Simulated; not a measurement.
# S on Pd (Palladium) (100), part 3 of 4

This session takes Pd (Palladium) and sets out to cut and relax a (100) slab, then find where and how strongly S adsorbs.

DFT PBE+D3(BJ), scalar-relativistic, plane waves, PAW. The steps go on from the part before.

## 5. Start: S, bridge (Pd-Pd)

File input.yaml:

```yaml
crystal:
  lattice:
    - [3.8894725153, 0.0, 0.0]
    - [0.0, 3.8894725153, 0.0]
    - [0.0, 0.0, 24.8342087729]
  atoms:
    - { symbol: Pd, position: [0.0, 0.5, 0.3422698133] }
    - { symbol: Pd, position: [0.5, 0.0, 0.3422698133] }
    - { symbol: Pd, position: [0.5, 0.5, 0.4205785799] }
    - { symbol: Pd, position: [0.0, 0.0, 0.4205785799] }
    - { symbol: Pd, position: [0.0, 0.5, 0.4988873464] }
    - { symbol: Pd, position: [0.5, 0.0, 0.4988873464] }
    - { symbol: Pd, position: [0.5, 0.5, 0.577196113] }
    - { symbol: Pd, position: [0.0, 0.0, 0.577196113] }
    - { symbol: S, position: [0.25, 0.75, 0.6585355274] }
basis:
  ecutwfc: 420
kpoints:
  mp_grid: { grid: [8, 8, 1] }
hamiltonian:
  xc: pbe
  dispersion: d3bj
scf:
  occupations: { method: gaussian, width: 0.1 }
output:
  forces: true
  eigenvalues: true
  write_density: true
  write_potential: true
  elf: true
  volumetric_format: npy
relax:
  adjacent_minimum: "off"
  f_tol: 0.03
  max_steps: 70
  constraints: [{ sites: [0, 1, 2, 3] }]
efield:
  axis: 3
  dipole_correction: true
```

Launch:

```console
dft run input.yaml --threads 2 --pin off --max-ram 5120MiB --backend cpu --events-out ev --progress --plain --runs-dir out
```

Output:

```text
Warning: RAYON_NUM_THREADS=2 ignored (pool sized by the plan → 2); use --threads N
Engine: dft, x86_64-unknown-linux-gnu
Pseudopotentials: kind: paw
Pseudopotential: Pd, paw, valence charge 18, recommended cutoff 420 eV (normal), Pd.paw
Pseudopotential: S, paw, valence charge 6, recommended cutoff 420 eV (normal), S.paw
Functional definition: PBE
  parameter kappa = 0.804
  parameter beta = 0.06672455060314922
  exchange = pbe_x(kappa = kappa, mu = beta*pi^2/3)
  correlation = pbe_c(beta = beta)
Crystal: 9 atoms, lattice volume = 375.692 Å³
Basis set: ecut = 420 eV, 7427 PW (Γ), exchange–correlation on 54×54×360 points (8 copies of the dense FFT grid, shifted against one another)
Bands: 90, of which v1, the nominal top of the filled ones, is band 75 counted from 1 (74 counted from 0)
Symmetry: 4 space group operations
Space group: Cmm2 (ITA 35), of the structure as read, at distance tolerance 7.2e-5 Å
k-points: 21 of 64
Non-local potential: Pd, projectors of the file, l = 0: 2, l = 1: 2, l = 2: 2, l = 3: 1
Non-local potential: S, projectors of the file, l = 0: 2, l = 1: 2, l = 2: 2
PAW form: soft (Blöchl's): semilocal exchange-correlation on the pseudo side does not see the compensation charge
PAW one-centre angular grid: Pd, 590 points (default); XC on 64 Gauss nodes
PAW one-centre angular grid: S, 110 points (default); XC on 64 Gauss nodes
Initial density: superposition of atomic densities (neutral atoms: chi_scale 0, normalization atom), corrected by the library's trained network
Initial wavefunctions: pseudopotential atomic-orbital guess
Functional: x = pbe(κ = 0.804, μ = 0.2195149727645171), c = pbe(β = 0.06672455060314922)
SCF iter   1: F=—  HF=-56686.566644 eV  |F-HF|=—  |Δ(HF+E_count)|=         —  Δρ=5.96e-3  dr2=3.16e-1  ethr=1.77e-3  p=-0.084 e·Å  D=-4.03e-2 V/Å  ΔV_dip=1.00 eV  dr2_dipole=2.98e-2  V_vac-E_F(+/−)=5.87/4.87 eV  ⟨swp⟩=7.9  Hψ=8580  notcnv=0  defer=45
efield: sawtooth ramp at fractional position 0.9504 (placed from the atoms, in the widest stretch of the axis that holds none; the zero of the levels goes with the place), width 0.1000; the density the first Hamiltonian is built on has a dipole p = -0.084 e·Å; the dipole correction subtracts the counter field D = -4.03e-2 V/Å, which shifts the + side's vacuum level by +1.00 eV against the − side's; the planar-averaged density in the ramp window peaks in size at 2.1e-5 e/Å³
preconditioner: auto → LDOS  [metal: Δε(μ)=0.006 eV  Ē_g=6.839 eV  σ=0.100 eV  W_gap=0.03  n_scr=90 (ndim 8)  ℏωp=17.8 eV  f_vac=0.579  D(μ)=20.67/eV (n_scr^D=176)  β→1.0]
SCF iter   2: F=—  HF=-56686.574375 eV  |F-HF|=—  |Δ(HF+E_count)|=   7.73e-3  Δρ=5.39e-3  dr2=1.37e-1  ethr=2.11e-4  p=-0.065 e·Å  D=-3.15e-2 V/Å  ΔV_dip=0.78 eV  dr2_dipole=2.63e-3  V_vac-E_F(+/−)=5.90/5.11 eV  ⟨swp⟩=2.0  Hψ=3178  notcnv=0  defer=148
SCF iter   3: F=—  HF=-56686.553395 eV  |F-HF|=—  |Δ(HF+E_count)|=   2.10e-2  Δρ=2.03e-3  dr2=6.43e-2  ethr=9.16e-5  p=-0.071 e·Å  D=-3.41e-2 V/Å  ΔV_dip=0.85 eV  dr2_dipole=1.68e-3  V_vac-E_F(+/−)=5.89/5.05 eV  ⟨swp⟩=2.0  Hψ=2755  notcnv=0  defer=148
SCF iter   4: F=—  HF=-56686.551586 eV  |F-HF|=—  |Δ(HF+E_count)|=   1.81e-3  Δρ=1.52e-3  dr2=2.52e-2  ethr=4.29e-5  p=-0.070 e·Å  D=-3.36e-2 V/Å  ΔV_dip=0.84 eV  dr2_dipole=9.75e-4  V_vac-E_F(+/−)=5.90/5.07 eV  ⟨swp⟩=1.9  Hψ=1903  notcnv=0  defer=148
SCF iter   5: F=—  HF=-56686.550438 eV  |F-HF|=—  |Δ(HF+E_count)|=   1.15e-3  Δρ=7.16e-4  dr2=5.16e-3  ethr=1.68e-5  p=-0.068 e·Å  D=-3.25e-2 V/Å  ΔV_dip=0.81 eV  dr2_dipole=1.75e-5  V_vac-E_F(+/−)=5.92/5.11 eV  ⟨swp⟩=2.0  Hψ=2263  notcnv=0  defer=148
SCF iter   6: F=—  HF=-56686.549636 eV  |F-HF|=—  |Δ(HF+E_count)|=   8.02e-4  Δρ=3.52e-4  dr2=1.24e-3  ethr=3.44e-6  p=-0.068 e·Å  D=-3.27e-2 V/Å  ΔV_dip=0.81 eV  dr2_dipole=1.51e-5  V_vac-E_F(+/−)=5.92/5.11 eV  ⟨swp⟩=1.7  Hψ=2197  notcnv=0  defer=138
SCF iter   7: F=—  HF=-56686.549686 eV  |F-HF|=—  |Δ(HF+E_count)|=   5.01e-5  Δρ=1.48e-4  dr2=3.08e-4  ethr=8.23e-7  p=-0.068 e·Å  D=-3.27e-2 V/Å  ΔV_dip=0.81 eV  dr2_dipole=1.32e-5  V_vac-E_F(+/−)=5.92/5.11 eV  ⟨swp⟩=1.7  Hψ=1944  notcnv=0  defer=131
SCF iter   8: F=—  HF=-56686.549700 eV  |F-HF|=—  |Δ(HF+E_count)|=   1.37e-5  Δρ=5.00e-5  dr2=2.89e-5  ethr=2.05e-7  p=-0.068 e·Å  D=-3.28e-2 V/Å  ΔV_dip=0.81 eV  dr2_dipole=6.87e-7  V_vac-E_F(+/−)=5.92/5.11 eV  ⟨swp⟩=1.7  Hψ=1972  notcnv=0  defer=131
SCF iter   9: F=-56686.549701 eV  HF=-56686.549704 eV  |F-HF|=2.40e-6  |Δ(HF+E_count)|=   4.20e-6  Δρ=1.71e-5  dr2=3.84e-6  ethr=1.50e-8  p=-0.068 e·Å  D=-3.28e-2 V/Å  ΔV_dip=0.81 eV  dr2_dipole=3.22e-7  V_vac-E_F(+/−)=5.92/5.11 eV  ⟨swp⟩=24.6  Hψ=18840  notcnv=0
SCF 1 converged in 9 iterations: F = -56686.549701 eV  dr2 = 3.84e-6
relax step   1: F+E_penalty+E_count = -56686.54970141 eV  Δ(F+E_penalty+E_count) = +0.000e0 eV  max|allowed force component| = 2.645e0 eV/Å  Δτ_max = 0.0000 Å  (9 SCF iters, dr2 threshold 2.25e-5 eV, accepted)
[... 12 lines left out ...]
relax step   2: F+E_penalty+E_count = -56687.05564212 eV  Δ(F+E_penalty+E_count) = -5.059e-1 eV  max|allowed force component| = 9.623e-1 eV/Å  Δτ_max = 0.1801 Å  (7 SCF iters, dr2 threshold 1.00e-4 eV, accepted)
[... 11 lines left out ...]
relax step   3: F+E_penalty+E_count = -56687.08685671 eV  Δ(F+E_penalty+E_count) = -3.121e-2 eV  max|allowed force component| = 4.512e-1 eV/Å  Δτ_max = 0.1195 Å  (7 SCF iters, dr2 threshold 5.79e-5 eV, accepted)
[... 10 lines left out ...]
relax step   4: F+E_penalty+E_count = -56687.09497074 eV  Δ(F+E_penalty+E_count) = -8.114e-3 eV  max|allowed force component| = 1.778e-2 eV/Å  Δτ_max = 0.0433 Å  (7 SCF iters, dr2 threshold 2.70e-5 eV, accepted)
[... 12 lines left out ...]
relax step   5: F+E_penalty+E_count = -56687.09497500 eV  Δ(F+E_penalty+E_count) = -4.255e-6 eV  max|allowed force component| = 1.793e-2 eV/Å  Δτ_max = 0.0000 Å  (6 SCF iters, accepted)
SCF converged after 6 iterations
Free energy (F): -56687.094975 eV
Harris-Foulkes:  -56687.094975 eV  (|F-HF|=1.55e-8)
Internal energy: -56687.000487 eV  (E = F + TS)
E sigma→0 (E₀):  -56687.047731 eV
Entropy (-TS):   -0.094488 eV (-10.499 meV/atom)
Fermi energy:    3.211947 eV
Dipole field:    D = -0.014612 V/Å  (p = -0.030337 e·Å, saw-weighted, corrected)
Work function:   Φ+ = 5.4602 eV   Φ− = 5.0974 eV
Levels:          The Fermi level and band energies are counted from a zero that moves with the ramp; work functions are not
--- Per-component energies (eV) ---
  E_band       = -3489.238078
  E_kinetic    = 4214.483585
  E_local      = -264512.773024  (includes V_loc(G=0)·N_el)
  E_nonlocal   = 1768.103092
  E_hartree    = 129730.315449
  E_xc         = -1442.593091
  E_vxc        = -1774.907065  (∫ρ·V_xc dr)
  E_paw        = -30603.828080  (= ΣΔE_a)
  E_vpaw       = -2643.034369  (= ΣTr[D̂ρ^β])
  E_aug_tail   = 0.001794  (compensation charges beyond the density's cutoff)
  E_efield     = 0.000222  (sawtooth field / dipole correction)
  E_vefield    = -1.745460  (∫n·V_field dr)
  E_ewald      = 104163.514503
  E_disp       = -4.224937  (pairwise vdW)
  E_smearing   = -0.094488  (= −TS)
  E_closure    = -0.000000  (closes the sum)
  Σ components = -56687.094975   (vs F -56687.094975, Δ=0.00e0)
--- Forces (eV/Å), atoms counted from 1 ---
  atom   1  Pd     0.02296105     0.02296105    -0.04421844
  atom   2  Pd    -0.02296105    -0.02296105    -0.04421844
  atom   3  Pd     0.00010181    -0.00010181     0.04532109
  atom   4  Pd    -0.00010181     0.00010181     0.04532109
  atom   5  Pd     0.00317300     0.00317300     0.01072555
  atom   6  Pd    -0.00317300    -0.00317300     0.01072555
  atom   7  Pd    -0.00937291     0.00937291    -0.00286233
  atom   8  Pd     0.00937291    -0.00937291    -0.00286233
  atom   9  S      0.00000000    -0.00000000    -0.01792961
  max |Σ_I F_I| component: 2.13e-6 eV/Å
--- Band table (eV; the first three rows and the last of 21) ---
  k-point 0: bands = ["-81.2656", "-81.2270", "-80.8466", "-80.8014", "-80.8013", "-80.7729", "-80.3845", "-80.3482", "-47.3747", "-47.2506", "-46.9260", "-46.8891", "-46.7378", "-46.7316", "-46.7014", "-46.6877", "-46.6593", "-46.5877", "-46.5768", "-46.5433", "-46.4968", "-46.4794", "-46.4643", "-46.4512", "-46.4036", "-46.3981", "-46.2693", "-46.2642", "-46.0774", "-46.0726", "-45.9790", "-45.9540", "-9.8693", "-3.2980", "-2.3290", "-2.0099", "-1.9609", "-1.9054", "-1.7637", "-1.5255", "-1.4800", "-1.4747", "-1.3604", "-1.2258", "-1.0480", "-0.7726", "-0.6853", "-0.5478", "-0.4555", "0.1575", "0.4909", "0.6643", "0.8220", "0.9113", "1.0960", "1.2283", "1.4519", "1.7028", "1.8211", "1.9931", "2.0994", "2.1823", "2.3289", "2.3635", "2.4452", "2.6596", "2.7221", "2.8003", "2.8250", "3.0854", "3.1084", "3.1834", "3.2995", "3.3415", "3.3799", "3.5672", "3.5682", "3.8647", "4.1310", "5.2348", "6.6408", "7.3942", "8.0508", "8.3439", "8.6687", "9.2495", "9.4279", "10.1411", "11.0487", "11.6981"]
[... 3 lines left out ...]
--- Relaxed structure (5 steps of the walk, 5 accepted, 0 SCFs on fresh bases) ---
  F+E_penalty+E_count = -56687.09497500 eV   max|allowed force component| = 1.793e-2 eV/Å
  atoms:
    - { symbol: Pd, position: [0.0, 0.49999999999999994, 0.34226981329999995] }
    - { symbol: Pd, position: [0.49999999999999994, 0.0, 0.34226981329999995] }
    - { symbol: Pd, position: [0.49999999999999994, 0.49999999999999994, 0.4205785798999999] }
    - { symbol: Pd, position: [0.0, 0.0, 0.4205785798999999] }
    - { symbol: Pd, position: [-0.0016545392591158995, 0.49834546074088404, 0.4996539754378022] }
    - { symbol: Pd, position: [0.5016545392591159, 0.001654539259115899, 0.4996539754378022] }
    - { symbol: Pd, position: [0.5080774907208163, 0.4919225092791836, 0.5808238466637664] }
    - { symbol: Pd, position: [-0.008077490720816403, 0.008077490720816403, 0.5808238466637664] }
    - { symbol: S, position: [0.24999999999999997, 0.7499999999999999, 0.6482132315352789] }
```

It took 2.9 min on 2 threads of Intel Xeon Platinum 8488C (Sapphire Rapids), shared host; peak memory 1 GiB.

The steps of the relaxation:

```
step  E - E(step 1) (eV/cell)  largest force component (eV/Å)
   1                   0.0000                          2.6450
   2                  -0.5059                          0.9623
   3                  -0.5372                          0.4512
   4                  -0.5453                          0.0178
   5                  -0.5453                          0.0179
```

Step 1 is the start.

Read from this run: work function 5.46 eV (top face), 5.10 eV (bottom face); dipole along +c -0.030 e·Å per cell.

Plane-averaged electrostatic potential energy of an electron across the slab, counted from the Fermi level:

(z (Å), V (eV)): (2.76, 5.10), (3.04, 5.10), (3.59, 5.10), (3.86, 5.10), (4.41, 5.10), (4.69, 5.10), (5.24, 5.09), (5.52, 5.08), (5.79, 5.06), (6.35, 4.95), (6.62, 4.80), (7.17, 3.79), (7.45, 2.27), (8.00, -7.95), (8.28, -13.54), (8.55, -15.26), (9.11, -5.93), (9.38, -1.50), (9.93, -8.17), (10.21, -13.53), (10.76, -12.15), (11.04, -6.46), (11.31, -1.73), (11.87, -7.50), (12.14, -13.04), (12.69, -12.74), (12.97, -7.11), (13.52, -1.31), (13.80, -5.89), (14.07, -11.76), (14.62, -14.38), (14.90, -9.25), (15.45, -1.29), (15.73, -2.10), (16.28, -1.89), (16.56, -0.29), (16.83, 2.50), (17.38, 4.96), (17.66, 5.25), (18.21, 5.42), (18.49, 5.44), (19.04, 5.46), (19.32, 5.46), (19.59, 5.46), (20.14, 5.46), (20.42, 5.46), (20.97, 5.46), (21.25, 5.46), (21.80, 5.46), (22.07, 5.46)

The maps below are laid out on this run's own conventional cell (a, b, c = 5.501, 5.501, 24.834 Å).

Density in a lattice plane of the grid's cell (edges 5.50 and 24.83 Å, at 0.000 of the third edge), which holds Pd and S.

Values in e/Å³, 12 rows by 6 columns:
```
 0.00  0.00  0.00  0.00  0.00  0.00
 0.00  0.00  0.00  0.00  0.00  0.00
 0.00  0.00  0.00  0.00  0.00  0.00
 0.09  1.02  1.02  0.09  0.01  0.01
13.60  0.91  0.91 13.60  1.46  1.46
 0.12  0.23  0.23  0.12  0.25  0.25
13.58  1.12  1.12 13.58  1.12  1.12
 0.09  0.21  0.21  0.09  0.21  0.21
 0.00  0.00  0.00  0.00  0.00  0.00
 0.00  0.00  0.00  0.00  0.00  0.00
 0.00  0.00  0.00  0.00  0.00  0.00
 0.00  0.00  0.00  0.00  0.00  0.00
```
Columns run along the first of these edges and rows up along the second, over one cell in 6 and 12 even steps from the bottom left corner. Atoms in the plane (fractional): Pd at (0.50, 0.42), Pd at (0.00, 0.42), Pd at (0.51, 0.58), Pd at (0.99, 0.58), S at (0.25, 0.65).

ELF in the same plane.

Ten even steps from ' ' (0.00) to '@' (0.76):
```
            
            
            
            
            
::@@@@::    
++****++    
**----**----
**::::**::::
::::::::::::
**::::**::::
**----**----
::::::::::::
............
            
            
            
            
            
            
```
Columns run along the first of these edges and rows up along the second, over one cell in 6 and 20 even steps from the bottom left corner. Atoms in the plane (fractional): Pd at (0.50, 0.42), Pd at (0.00, 0.42), Pd at (0.51, 0.58), Pd at (0.99, 0.58), S at (0.25, 0.65).

Both are smooth fields of the valence electrons: close to the nuclei they are not physical.

The highest ELF values outside the cores: 0.92 beside S, off the lines to its neighbours, 0.9 Å from S; 0.81 on the S–Pd line, 0.8 Å from S.

[end of part 3 of 4]
